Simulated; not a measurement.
# C: a line through an energy map, part 2 of 2

Aim: follow the energy of C (P-3m1, No. 164; 4 atoms in the cell) along one coordinate, amplitude of mode 10 (1526 cm⁻¹), with the other held at amplitude of mode 4 (4 cm⁻¹) = −0.285 Å.

DFT PBE, scalar-relativistic, plane waves, PAW.

## 7. The run at (−0.285 Å, 0.02 Å)

input.yaml

```yaml
crystal:
  lattice:
    - [2.4664858854, 0.0, 0.0]
    - [-1.2332429427, 2.1360394348, 0.0]
    - [0.0, 0.0, 24.7689662958]
  atoms:
    - { symbol: C, position: [-0.1073180461, 0.0, 0.5879376945] }
    - { symbol: C, position: [0.1154268253, 0.0, 0.4120623055] }
    - { symbol: C, position: [0.4487606129, 0.6666666667, 0.4120603168] }
    - { symbol: C, position: [0.5431306078, 0.3333333333, 0.5879396832] }
basis:
  ecutwfc: 520.0
kpoints:
  mp_grid: { grid: [18, 18, 2] }
hamiltonian:
  xc: pbe
  pseudopotentials: { kind: paw, paw: { folder: soft_1 } }
scf:
  occupations: { method: gaussian, width: 0.15 }
output:
  forces: true
  stress: true
  eigenvalues: true
```

Launch:

```console
$ dft run input.yaml --threads 2 --pin off --max-ram 4096MiB --backend cpu --events-out ev --progress --plain --runs-dir out
```

The log of the run, shortened:

```text
Warning: RAYON_NUM_THREADS=2 ignored (pool sized by the plan → 2); use --threads N
[...]
Pseudopotentials: kind: paw
Pseudopotential: C, paw, valence charge 4, recommended cutoff 420 eV (normal), <dir>
Functional definition: PBE
[...]
Crystal: 4 atoms, lattice volume = 130.496 Å³
Basis set: ecut = 520 eV, 3531 PW (Γ), exchange–correlation on 40×40×384 points (8 copies of the dense FFT grid, shifted against one another)
Bands: 12, of which v1, the nominal top of the filled ones, is band 8 counted from 1 (7 counted from 0)
Symmetry: 1 space group operations
Space group: P1 (ITA 1), of the structure as read, at distance tolerance 5.1e-5 Å
k-points: 328 of 648 (time reversal used)
[...]
SCF iter   1: F=—  HF=-1006.043471 eV  |F-HF|=—  |Δ(HF+E_count)|=         —  Δρ=6.67e-2  dr2=5.29e0  ethr=3.10e-3  ⟨swp⟩=7.4  Hψ=28908  notcnv=0
[...]
SCF converged after 9 iterations
an eigenvalue changed by more than its tolerance at an iteration that met the thresholds in force, so the SCF went on 1 time: the last check found none over its tolerance
Free energy (F): -1003.735879 eV
[...]
E sigma→0 (E₀):  -1003.735339 eV
Entropy (-TS):   -0.001081 eV (-0.270 meV/atom)
Fermi energy:    -1.188404 eV
[...]
--- Forces (eV/Å), atoms counted from 1 ---
  atom   1  C     -2.11103464    -0.09878768     0.00104361
  atom   2  C      0.00077844    -0.00138596    -0.00109395
  atom   3  C     -0.00114297     0.00105329     0.00029127
  atom   4  C      2.11140846     0.09912126    -0.00027394
[...]
--- Stress (GPa, compression-positive) ---
        0.166875       0.523908       0.002079
        0.523907       0.126586       0.001785
        0.002079       0.001785       0.004246
  P = ⅓ Tr σ = 0.0992 GPa (0.992 kbar)
--- Band table (eV; the first three rows and the last of 328) ---
  k-point 0: bands = ["-20.7226", "-20.7070", "-8.9177", "-8.7095", "-4.8299", "-4.2353", "-4.2352", "-3.6273", "1.9928", "2.5025", "3.1243", "3.6592"]
[...]
```

Run time: 61 s. Hardware: 2 threads of Arm Neoverse N1, shared host; peak memory 0.94 GiB.

Energy on the map's scale: 42 meV.

## 8. The run at (−0.285 Å, 0.04 Å)

input.yaml

```yaml
crystal:
  lattice:
    - [2.4664858854, 0.0, 0.0]
    - [-1.2332429427, 2.1360394348, 0.0]
    - [0.0, 0.0, 24.7689662958]
  atoms:
    - { symbol: C, position: [-0.0992093437, 0.0, 0.5879376945] }
    - { symbol: C, position: [0.1154269022, 0.0, 0.4120623055] }
    - { symbol: C, position: [0.4487605139, 0.6666666667, 0.4120603168] }
    - { symbol: C, position: [0.5350219276, 0.3333333333, 0.5879396832] }
basis:
  ecutwfc: 520.0
kpoints:
  mp_grid: { grid: [18, 18, 2] }
hamiltonian:
  xc: pbe
  pseudopotentials: { kind: paw, paw: { folder: soft_1 } }
scf:
  occupations: { method: gaussian, width: 0.15 }
output:
  forces: true
  stress: true
  eigenvalues: true
```

Launch:

```console
$ dft run input.yaml --threads 2 --pin off --max-ram 4096MiB --backend cpu --events-out ev --progress --plain --runs-dir out
```

The log of the run, shortened:

```text
Warning: RAYON_NUM_THREADS=2 ignored (pool sized by the plan → 2); use --threads N
[...]
[... 3 set-up lines as earlier in the session ...]
[...]
Crystal: 4 atoms, lattice volume = 130.496 Å³
Basis set: ecut = 520 eV, 3531 PW (Γ), exchange–correlation on 40×40×384 points (8 copies of the dense FFT grid, shifted against one another)
Bands: 12, of which v1, the nominal top of the filled ones, is band 8 counted from 1 (7 counted from 0)
[... 2 set-up lines as earlier in the session ...]
k-points: 328 of 648 (time reversal used)
[...]
SCF iter   1: F=—  HF=-1005.941718 eV  |F-HF|=—  |Δ(HF+E_count)|=         —  Δρ=6.71e-2  dr2=5.34e0  ethr=3.10e-3  ⟨swp⟩=7.3  Hψ=28782  notcnv=0
[...]
SCF converged after 9 iterations
an eigenvalue changed by more than its tolerance at an iteration that met the thresholds in force, so the SCF went on 1 time: the last check found none over its tolerance
Free energy (F): -1003.607778 eV
[...]
E sigma→0 (E₀):  -1003.607254 eV
Entropy (-TS):   -0.001049 eV (-0.262 meV/atom)
Fermi energy:    -1.193866 eV
[...]
--- Forces (eV/Å), atoms counted from 1 ---
  atom   1  C     -4.29236810    -0.40592309     0.00110961
  atom   2  C      0.00046272    -0.00113738    -0.00118921
  atom   3  C     -0.00082634     0.00078784     0.00027037
  atom   4  C      4.29273663     0.40627366    -0.00020000
[...]
--- Stress (GPa, compression-positive) ---
        0.668940       1.159840       0.002205
        1.159839       0.504599       0.001894
        0.002205       0.001894       0.004930
  P = ⅓ Tr σ = 0.3928 GPa (3.928 kbar)
--- Band table (eV; the first three rows and the last of 328) ---
  k-point 0: bands = ["-20.7222", "-20.7077", "-8.9213", "-8.7135", "-5.3888", "-4.2394", "-4.2394", "-2.9839", "1.9945", "2.5020", "3.1233", "3.6578"]
[...]
```

Wall time 61 s (2 threads of Arm Neoverse N1, shared host); peak memory 0.93 GiB.

On the map this point reads 170 meV.

## 9. Variant: mixing.algorithm msr1, mixing.beta 0.3, accuracy medium, ecutwfc left out

Edit input.yaml of step 8 so:

```diff
@@ -10,4 +10,2 @@
     - { symbol: C, position: [0.5350219276, 0.3333333333, 0.5879396832] }
-basis:
-  ecutwfc: 520.0
 kpoints:
@@ -19,5 +17,7 @@
   occupations: { method: gaussian, width: 0.15 }
+  mixing: { algorithm: msr1, beta: 0.3 }
 output:
   forces: true
+  eigenvalues: true
   stress: true
-  eigenvalues: true
+accuracy: medium
```

Launch:

```console
$ dft run input.yaml --threads 2 --pin off --max-ram 4096MiB --backend cpu --events-out ev --progress --plain --runs-dir out
```

The log of the run, shortened:

```text
Warning: RAYON_NUM_THREADS=2 ignored (pool sized by the plan → 2); use --threads N
[...]
[... 3 set-up lines as earlier in the session ...]
[...]
Crystal: 4 atoms, lattice volume = 130.496 Å³
Basis set: ecut = 420 eV, 2453 PW (Γ), exchange–correlation on 36×36×360 points (8 copies of the dense FFT grid, shifted against one another)
Bands: 12, of which v1, the nominal top of the filled ones, is band 8 counted from 1 (7 counted from 0)
[... 2 set-up lines as earlier in the session ...]
k-points: 328 of 648 (time reversal used)
[...]
SCF iter   1: F=—  HF=-1005.933992 eV  |F-HF|=—  |Δ(HF+E_count)|=         —  Δρ=6.70e-2  dr2=5.33e0  ethr=3.10e-3  ⟨swp⟩=7.1  Hψ=28277  notcnv=0
[...]
SCF iter   8: F=-1003.601771 eV  HF=-1003.601771 eV  |F-HF|=1.82e-8  |Δ(HF+E_count)|=   7.01e-9  Δρ=4.49e-6  dr2=3.17e-8  ethr=6.25e-10  ⟨swp⟩=10.0  Hψ=27795  notcnv=0
[...]
SCF converged after 8 iterations
Free energy (F): -1003.601771 eV
[...]
E sigma→0 (E₀):  -1003.601247 eV
Entropy (-TS):   -0.001049 eV (-0.262 meV/atom)
Fermi energy:    -1.193869 eV
[...]
--- Forces (eV/Å), atoms counted from 1 ---
  atom   1  C     -4.29415809    -0.40616643     0.00123556
  atom   2  C      0.00046143    -0.00113188    -0.00111830
  atom   3  C     -0.00082496     0.00078193     0.00034099
  atom   4  C      4.29453553     0.40651934    -0.00007058
[...]
--- Stress (GPa, compression-positive) ---
        0.668448       1.160843       0.002206
        1.160842       0.503829       0.001892
        0.002206       0.001892       0.004243
  P = ⅓ Tr σ = 0.3922 GPa (3.922 kbar)
--- Band table (eV; the first three rows and the last of 328) ---
  k-point 0: bands = ["-20.7227", "-20.7082", "-8.9215", "-8.7136", "-5.3886", "-4.2389", "-4.2389", "-2.9835", "1.9930", "2.4993", "3.1012", "3.6464"]
[...]
```

Wall time 49 s (2 threads of Arm Neoverse N1, shared host); peak memory 0.74 GiB.

```
    run     ending  energy change  pressure (GPa)  gap (eV)  force (eV/Å)  cycles  time
 step 8  converged              0             0.4      0.01          4.31       9  61 s
variant  converged  +1.5 meV/atom             0.4      0.01          4.31       8  49 s
```

Changing the mixing, accuracy level and cutoff moves the energy by +1.5 meV/atom. Mixing only sets the path, so the shift comes from the other change.

## 10. Grid point (−0.285 Å, 0.06 Å)

input.yaml

```yaml
crystal:
  lattice:
    - [2.4664858854, 0.0, 0.0]
    - [-1.2332429427, 2.1360394348, 0.0]
    - [0.0, 0.0, 24.7689662958]
  atoms:
    - { symbol: C, position: [-0.0911006413, 0.0, 0.5879376945] }
    - { symbol: C, position: [0.1154269791, 0.0, 0.4120623055] }
    - { symbol: C, position: [0.4487604149, 0.6666666667, 0.4120603168] }
    - { symbol: C, position: [0.5269132473, 0.3333333333, 0.5879396832] }
basis:
  ecutwfc: 520.0
kpoints:
  mp_grid: { grid: [18, 18, 2] }
hamiltonian:
  xc: pbe
  pseudopotentials: { kind: paw, paw: { folder: soft_1 } }
scf:
  occupations: { method: gaussian, width: 0.15 }
output:
  forces: true
  stress: true
  eigenvalues: true
```

Launch:

```console
$ dft run input.yaml --threads 2 --pin off --max-ram 4096MiB --backend cpu --events-out ev --progress --plain --runs-dir out
```

The log of the run, shortened:

```text
[...]
SCF converged after 9 iterations
an eigenvalue changed by more than its tolerance at an iteration that met the thresholds in force, so the SCF went on 2 times, its first undamped step at iteration 8: the last check found none over its tolerance
Free energy (F): -1003.392962 eV
[...]
E sigma→0 (E₀):  -1003.392398 eV
Entropy (-TS):   -0.001129 eV (-0.282 meV/atom)
Fermi energy:    -1.210294 eV
[...]
--- Forces (eV/Å), atoms counted from 1 ---
  atom   1  C     -6.43795734    -0.92331550     0.00103117
  atom   2  C      0.00024125    -0.00101887    -0.00119042
  atom   3  C     -0.00056714     0.00067522     0.00030059
  atom   4  C      6.43824995     0.92364867    -0.00019557
[...]
--- Stress (GPa, compression-positive) ---
        1.513942       1.817558       0.002133
        1.817558       1.141748       0.001894
        0.002133       0.001894       0.005180
  P = ⅓ Tr σ = 0.8870 GPa (8.870 kbar)
--- Band table (eV; the first three rows and the last of 328) ---
  k-point 0: bands = ["-20.7307", "-20.6982", "-8.9268", "-8.7195", "-5.9076", "-4.2527", "-4.2527", "-2.3093", "1.9970", "2.5014", "3.1238", "3.6572"]
[...]
```

It took 73 s on 2 threads of Arm Neoverse N1, shared host; peak memory 0.94 GiB.

On the map this point reads 385 meV.

## 11. What came out

The summary covers parts 1 to 2.

```
amplitude of mode 10 (1526 cm⁻¹), largest displacement (Å)  step  energy (meV)  slope (meV per Å)  pressure (GPa)  band gap on the k-mesh (eV)  largest force on an atom (eV/Å)
                                                     −0.06     3           385             −12874            0.89                        0.000                              6.5
                                                     −0.04     4           170              −8585            0.39                        0.006                              4.3
                                                     −0.02     5            42              −4223            0.10                        0.012                              2.1
                                                      0.00     6             0                  0            0.00                        0.049                              0.0
                                                      0.02     7            42               4222            0.10                        0.012                              2.1
                                                      0.04     8           170               8585            0.39                        0.006                              4.3
                                                      0.06    10           385              12876            0.89                        0.000                              6.5
```

Energies count from the relaxed high-symmetry cell. Slopes come from the forces (and the stress, where the cell changes), not from differences of energies.

```
                                                                                                        run        outcome
step 9, run with mixing.algorithm msr1, mixing.beta 0.3, accuracy medium, ecutwfc left out (against step 8)  +1.5 meV/atom
```

The lowest point computed on the line is at 0.00 Å, 0 meV from the zero. Energies and slopes round the minimum, fitted together, put the minimum at 0.000 Å, with a curvature of about 210000 meV per Å². The highest point computed, at 0.06 Å, lies 385 meV above the lowest. This is one cut through a surface in two coordinates; the map's lowest point lies off it. A rigid map gives upper bounds: relaxing the other coordinates can only lower a point. The gap on the mesh closes on part of the grid.

The cell is layered and no dispersion term is used, so the spacing and stiffness across the layers are uncertain.
